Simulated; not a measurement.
# Al2O3: energy over the lattice constants a and c, part 2 of 2

A grid of calculations on Al₂O₃ (R-3, No. 148; 10 atoms in the cell), to see where the energy is lowest and how it rises around there.

DFT LDA, scalar-relativistic, plane waves, PAW.

## (7) The run at (4.628 Å, 14.36 Å)

input.yaml reads:

```yaml
crystal:
  lattice:
    - [2.31385, 1.3359019204, 4.7855]
    - [-2.31385, 1.3359019204, 4.7855]
    - [0.0, -2.6718038407, 4.7855]
  atoms:
    - { symbol: Al, position: [0.0, 0.0, 0.0] }
    - { symbol: Al, position: [0.5, 0.5, 0.5] }
    - { symbol: Al, position: [0.6935566717, 0.6935566717, 0.6935566717] }
    - { symbol: Al, position: [0.3064433283, 0.3064433283, 0.3064433283] }
    - { symbol: O, position: [0.3954650873, 0.1087328696, 0.7208154607] }
    - { symbol: O, position: [0.8912671304, 0.2791845393, 0.6045349127] }
    - { symbol: O, position: [0.2791845393, 0.6045349127, 0.8912671304] }
    - { symbol: O, position: [0.7208154607, 0.3954650873, 0.1087328696] }
    - { symbol: O, position: [0.1087328696, 0.7208154607, 0.3954650873] }
    - { symbol: O, position: [0.6045349127, 0.8912671304, 0.2791845393] }
basis:
  ecutwfc: 520.0
kpoints:
  mp_grid: { grid: [6, 6, 6] }
hamiltonian:
  xc: lda
  pseudopotentials: { kind: paw, paw: { folder: soft_1 } }
scf:
  occupations: { method: gaussian, width: 0.05 }
output:
  forces: true
  stress: true
  eigenvalues: true
  write_density: true
  write_potential: true
  elf: true
  volumetric_format: npy
```

Run with:

```console
$ dft run input.yaml --threads 2 --pin off --max-ram 4096MiB --backend cpu --events-out ev --progress --plain --runs-dir out
```

Log, shortened:

```text
[...]
SCF converged after 8 iterations
Free energy (F): -5398.263842 eV
[...]
E sigma→0 (E₀):  -5398.263842 eV
Fermi energy:    9.718030 eV
[...]
--- Forces (eV/Å), atoms counted from 1 ---
  atom   1  Al     0.00000000     0.00000000     0.00000000
  atom   2  Al     0.00000000     0.00000000     0.00000000
  atom   3  Al    -0.00000000    -0.00000000    -0.70154838
  atom   4  Al     0.00000000     0.00000000     0.70154838
  atom   5  O      0.07041354    -0.26250597    -0.60444956
  atom   6  O      0.26254361    -0.07027307     0.60444956
  atom   7  O     -0.19213007    -0.19223290     0.60444956
  atom   8  O      0.19213007     0.19223290    -0.60444956
[...]
--- Stress (GPa, compression-positive) ---
       13.883277       0.000000      -0.000000
       -0.000000      13.883277      -0.000000
       -0.000000      -0.000000     -28.699829
  P = ⅓ Tr σ = -0.3111 GPa (-3.111 kbar)
--- Band table (eV; the first three rows and the last of 40) ---
[...]
```

Run time: 12 s. Hardware: 2 threads of Arm Neoverse N1, shared host; peak memory 0.43 GiB.

The maps below are laid out on this run's own conventional cell (a, b, c = 4.628, 4.628, 14.357 Å).

Density in a lattice plane of the grid's cell (edges 4.63 and 14.36 Å, at 0.000 of the third edge), which holds Al and O.

Ten even steps from '0' (0.02 e/Å³) to '9' (7.60 e/Å³):
```
00000530
00000530
00000000
00000000
00391000
00120000
00000000
00000670
00000120
00000000
00210000
00760000
00000000
00000210
00001930
00000000
00000000
00350000
00350000
00000000
```
Columns run along the first of these edges and rows up along the second, over one cell in 8 and 20 even steps from the bottom left corner. Atoms in the plane (fractional): Al at (0.00, 0.00), Al at (1.00, 0.50), Al at (1.00, 0.31), Al at (1.00, 0.69), O at (0.69, 0.59), O at (0.37, 0.74), O at (0.63, 0.26), O at (0.31, 0.41).

ELF in the same plane.

Ten even steps from '0' (0.01) to '9' (0.85):
```
01008897
00008895
00001540
01796000
07949001
12897010
01112685
11007767
01005998
30210120
08995001
17677001
05862111
10107982
01009497
00006971
00451000
05988000
07988001
20331330
```
Columns run along the first of these edges and rows up along the second, over one cell in 8 and 20 even steps from the bottom left corner. Atoms in the plane (fractional): Al at (0.00, 0.00), Al at (1.00, 0.50), Al at (1.00, 0.31), Al at (1.00, 0.69), O at (0.69, 0.59), O at (0.37, 0.74), O at (0.63, 0.26), O at (0.31, 0.41).

Both are smooth fields of the valence electrons: close to the nuclei they are not physical.

The highest ELF values outside the cores: 0.86 on the O–Al line, 0.7 Å from O; 0.83 in the shell around O, 0.6 Å from O.

Energy on the map's scale: 84 meV/atom.

## (8) The run at (4.866 Å, 13.82 Å)

input.yaml: that of step 7 with these lines changed.

```diff
@@ -2,5 +2,5 @@
   lattice:
-    - [2.31385, 1.3359019204, 4.7855]
-    - [-2.31385, 1.3359019204, 4.7855]
-    - [0.0, -2.6718038407, 4.7855]
+    - [2.4331, 1.40475094, 4.6082666666]
+    - [-2.4331, 1.40475094, 4.6082666666]
+    - [0.0, -2.8095018799, 4.6082666667]
   atoms:
@@ -29,5 +29 @@
   eigenvalues: true
-  write_density: true
-  write_potential: true
-  elf: true
-  volumetric_format: npy
```

Run with:

```console
$ dft run input.yaml --threads 2 --pin off --max-ram 4096MiB --backend cpu --events-out ev --progress --plain --runs-dir out
```

Log, shortened:

```text
Warning: <dir> the record states the generating functional pbe (its physics header spells it `PBE`), which answers neither for hamiltonian.xc's functional nor for the lda family's — results may be inconsistent (PPs are generated against a specific XC)
[...]
Warning: RAYON_NUM_THREADS=2 ignored (pool sized by the plan → 2); use --threads N
[...]
[... 4 set-up lines as earlier in the session ...]
[...]
Crystal: 10 atoms, lattice volume = 94.504 Å³
Basis set: ecut = 520 eV, 2543 PW (Γ)
Bands: 34, of which v1, the nominal top of the filled ones, is band 24 counted from 1 (23 counted from 0)
[... 2 set-up lines as earlier in the session ...]
k-points: 40 of 216
[...]
SCF iter   1: F=—  HF=-5402.108118 eV  |F-HF|=—  |Δ(HF+E_count)|=         —  Δρ=1.07e-1  dr2=1.09e1  ethr=3.10e-3  ⟨swp⟩=7.2  Hψ=6854  notcnv=0  defer=5
[...]
SCF iter   8: F=-5398.707659 eV  HF=-5398.707659 eV  |F-HF|=9.82e-11  |Δ(HF+E_count)|=   2.86e-8  Δρ=1.40e-6  dr2=1.36e-9  ethr=2.08e-10  ⟨swp⟩=12.2  Hψ=6601  notcnv=0
[...]
SCF converged after 8 iterations
Free energy (F): -5398.707659 eV
[...]
E sigma→0 (E₀):  -5398.707659 eV
Fermi energy:    8.546032 eV
[...]
--- Forces (eV/Å), atoms counted from 1 ---
  atom   1  Al     0.00000000     0.00000000     0.00000000
  atom   2  Al     0.00000000     0.00000000    -0.00000000
  atom   3  Al     0.00000000    -0.00000000    -0.17308660
  atom   4  Al    -0.00000000     0.00000000     0.17308660
  atom   5  O      0.10973817     0.13557514    -0.55484253
  atom   6  O     -0.06254243     0.16282361     0.55484253
  atom   7  O      0.17228060    -0.02724847     0.55484253
  atom   8  O     -0.17228060     0.02724847    -0.55484253
[...]
--- Stress (GPa, compression-positive) ---
      -14.386062      -0.000000       0.000000
        0.000000     -14.386062      -0.000000
        0.000000      -0.000000     -18.689905
  P = ⅓ Tr σ = -15.8207 GPa (-158.207 kbar)
--- Band table (eV; the first three rows and the last of 40) ---
[...]
```

It took 10 s on 2 threads of Arm Neoverse N1, shared host; peak memory 0.43 GiB.

Energy on the map's scale: 39 meV/atom.

## (9) Point (4.819 Å, 13.29 Å)

input.yaml: that of step 8 with these lines changed.

```diff
@@ -2,5 +2,5 @@
   lattice:
-    - [2.4331, 1.40475094, 4.6082666666]
-    - [-2.4331, 1.40475094, 4.6082666666]
-    - [0.0, -2.8095018799, 4.6082666667]
+    - [2.40925, 1.3909811361, 4.4310166748]
+    - [-2.40925, 1.3909811361, 4.4310166748]
+    - [0.0, -2.781962272, 4.4310166749]
   atoms:
```

Run with:

```console
$ dft run input.yaml --threads 2 --pin off --max-ram 4096MiB --backend cpu --events-out ev --progress --plain --runs-dir out
```

Log, shortened:

```text
[...]
SCF converged after 8 iterations
Free energy (F): -5399.066486 eV
[...]
E sigma→0 (E₀):  -5399.066486 eV
Fermi energy:    9.555465 eV
[...]
--- Forces (eV/Å), atoms counted from 1 ---
  atom   1  Al    -0.00000000     0.00000000     0.00000000
  atom   2  Al     0.00000000    -0.00000000    -0.00000000
  atom   3  Al    -0.00000000     0.00000000     0.07593688
  atom   4  Al     0.00000000    -0.00000000    -0.07593688
  atom   5  O      0.01799247     0.07447208    -0.08836696
  atom   6  O     -0.05549848     0.05281797     0.08836696
  atom   7  O      0.07349094     0.02165411     0.08836696
  atom   8  O     -0.07349094    -0.02165411    -0.08836696
[...]
--- Stress (GPa, compression-positive) ---
       -6.340456      -0.000000      -0.000000
        0.000000      -6.340456       0.000000
       -0.000000       0.000000      -1.828912
  P = ⅓ Tr σ = -4.8366 GPa (-48.366 kbar)
--- Band table (eV; the first three rows and the last of 40) ---
[...]
```

Wall time 10 s (2 threads of Arm Neoverse N1, shared host); peak memory 0.41 GiB.

Energy on the map's scale: 3.5 meV/atom.

## (10) The run at (4.866 Å, 14.36 Å)

input.yaml: that of step 9 with these lines changed.

```diff
@@ -2,5 +2,5 @@
   lattice:
-    - [2.40925, 1.3909811361, 4.4310166748]
-    - [-2.40925, 1.3909811361, 4.4310166748]
-    - [0.0, -2.781962272, 4.4310166749]
+    - [2.4331, 1.40475094, 4.7855]
+    - [-2.4331, 1.40475094, 4.7855]
+    - [0.0, -2.8095018799, 4.7855]
   atoms:
```

Run with:

```console
$ dft run input.yaml --threads 2 --pin off --max-ram 4096MiB --backend cpu --events-out ev --progress --plain --runs-dir out
```

Log, shortened:

```text
[...]
SCF converged after 8 iterations
Free energy (F): -5398.133904 eV
[...]
E sigma→0 (E₀):  -5398.133904 eV
Fermi energy:    7.949032 eV
[...]
--- Forces (eV/Å), atoms counted from 1 ---
  atom   1  Al     0.00000000     0.00000000    -0.00000000
  atom   2  Al     0.00000000     0.00000000    -0.00000000
  atom   3  Al    -0.00000000    -0.00000000    -0.32612096
  atom   4  Al     0.00000000     0.00000000     0.32612096
  atom   5  O      0.20214242     0.10031658    -0.92267760
  atom   6  O      0.01419450     0.22521877     0.92267760
  atom   7  O      0.18794792    -0.12490218     0.92267760
  atom   8  O     -0.18794792     0.12490218    -0.92267760
[...]
--- Stress (GPa, compression-positive) ---
      -15.778674      -0.000000       0.000000
        0.000000     -15.778674      -0.000000
        0.000000      -0.000000     -31.528885
  P = ⅓ Tr σ = -21.0287 GPa (-210.287 kbar)
--- Band table (eV; the first three rows and the last of 40) ---
[...]
```

It took 10 s on 2 threads of Arm Neoverse N1, shared host; peak memory 0.43 GiB.

That is 97 meV/atom from the zero.

## (11) All points together

49 points were computed. Energies in meV/atom, from the relaxed crystal:

| lattice constant c (Å) ↓, lattice constant a (and b) (Å) → | 4.628 | 4.675 | 4.723 | 4.771 | 4.819 | 4.866 | 4.914 |
| --- | --- | --- | --- | --- | --- | --- | --- |
| 14.89 | 157 | 148 | 146 | 152 | 163 | 181 | 204 |
| 14.36 | 84 | 72 | 68 | 71 | 81 | 97 | 119 |
| 13.82 | 41 | 26 | 19 | 19 | 26 | 39 | 59 |
| 13.29 | 35 | 15 | 4 | 0 | 4 | 14 | 30 |
| 12.76 | 72 | 46 | 30 | 21 | 20 | 26 | 38 |
| 12.23 | 160 | 128 | 104 | 89 | 82 | 83 | 91 |
| 11.70 | 309 | 268 | 237 | 214 | 200 | 194 | 195 |

On the same grid, band gap on the k-mesh (eV):

| lattice constant c (Å) ↓, lattice constant a (and b) (Å) → | 4.628 | 4.675 | 4.723 | 4.771 | 4.819 | 4.866 | 4.914 |
| --- | --- | --- | --- | --- | --- | --- | --- |
| 14.89 | 4.81 | 4.69 | 4.57 | 4.44 | 4.30 | 4.16 | 4.01 |
| 14.36 | 5.55 | 5.39 | 5.24 | 5.07 | 4.90 | 4.73 | 4.55 |
| 13.82 | 6.24 | 6.06 | 5.86 | 5.66 | 5.46 | 5.25 | 5.05 |
| 13.29 | 6.88 | 6.65 | 6.42 | 6.18 | 5.90 | 5.61 | 5.31 |
| 12.76 | 7.34 | 7.01 | 6.67 | 6.34 | 6.02 | 5.71 | 5.40 |
| 12.23 | 7.42 | 7.07 | 6.72 | 6.39 | 6.06 | 5.73 | 5.42 |
| 11.70 | 7.39 | 7.04 | 6.69 | 6.36 | 6.02 | 5.70 | 5.38 |

The pressure (GPa) at each point:

| lattice constant c (Å) ↓, lattice constant a (and b) (Å) → | 4.628 | 4.675 | 4.723 | 4.771 | 4.819 | 4.866 | 4.914 |
| --- | --- | --- | --- | --- | --- | --- | --- |
| 14.89 | −7 | −11 | −15 | −19 | −22 | −25 | −28 |
| 14.36 | 0 | −5 | −10 | −14 | −18 | −21 | −24 |
| 13.82 | 8 | 2 | −3 | −8 | −12 | −16 | −19 |
| 13.29 | 18 | 11 | 5 | 0 | −5 | −9 | −13 |
| 12.76 | 30 | 22 | 16 | 10 | 4 | −1 | −6 |
| 12.23 | 45 | 36 | 29 | 22 | 15 | 9 | 4 |
| 11.70 | 63 | 53 | 45 | 37 | 29 | 22 | 16 |

## (12) Results

What follows sums up all 2 parts.

| quantity | value |
| --- | --- |
| lowest point | (4.771 Å, 13.29 Å), 0 meV/atom |
| highest computed point | (4.628 Å, 11.70 Å), 309 meV/atom above the lowest |
| band gap on the k-mesh (eV) | 4.01 at (4.914 Å, 14.89 Å) to 7.42 at (4.628 Å, 12.23 Å); 6.18 at the lowest point |
| pressure (GPa) | −28 at (4.914 Å, 14.89 Å) to 63 at (4.628 Å, 11.70 Å); 0 at the lowest point |
| time for all points | 8.6 min on 2 threads, shared host |

What this shows: The lowest computed point is at (4.771 Å, 13.29 Å), which is the relaxed crystal itself. No other kind of well shows on this grid. The highest computed point, (4.628 Å, 11.70 Å), lies 309 meV/atom above the lowest. Round the minimum the valley is somewhat tilted: raising lattice constant a (and b) shifts the best value of lattice constant c downwards (coupling k₁₂/√(k₁₁k₂₂) about 0.2). With the other coordinates free, the energies away from the reference would be the same or lower.

The gaps are Kohn-Sham values of a semilocal functional, not quasiparticle or optical gaps. Such gaps usually fall short of the measured ones.
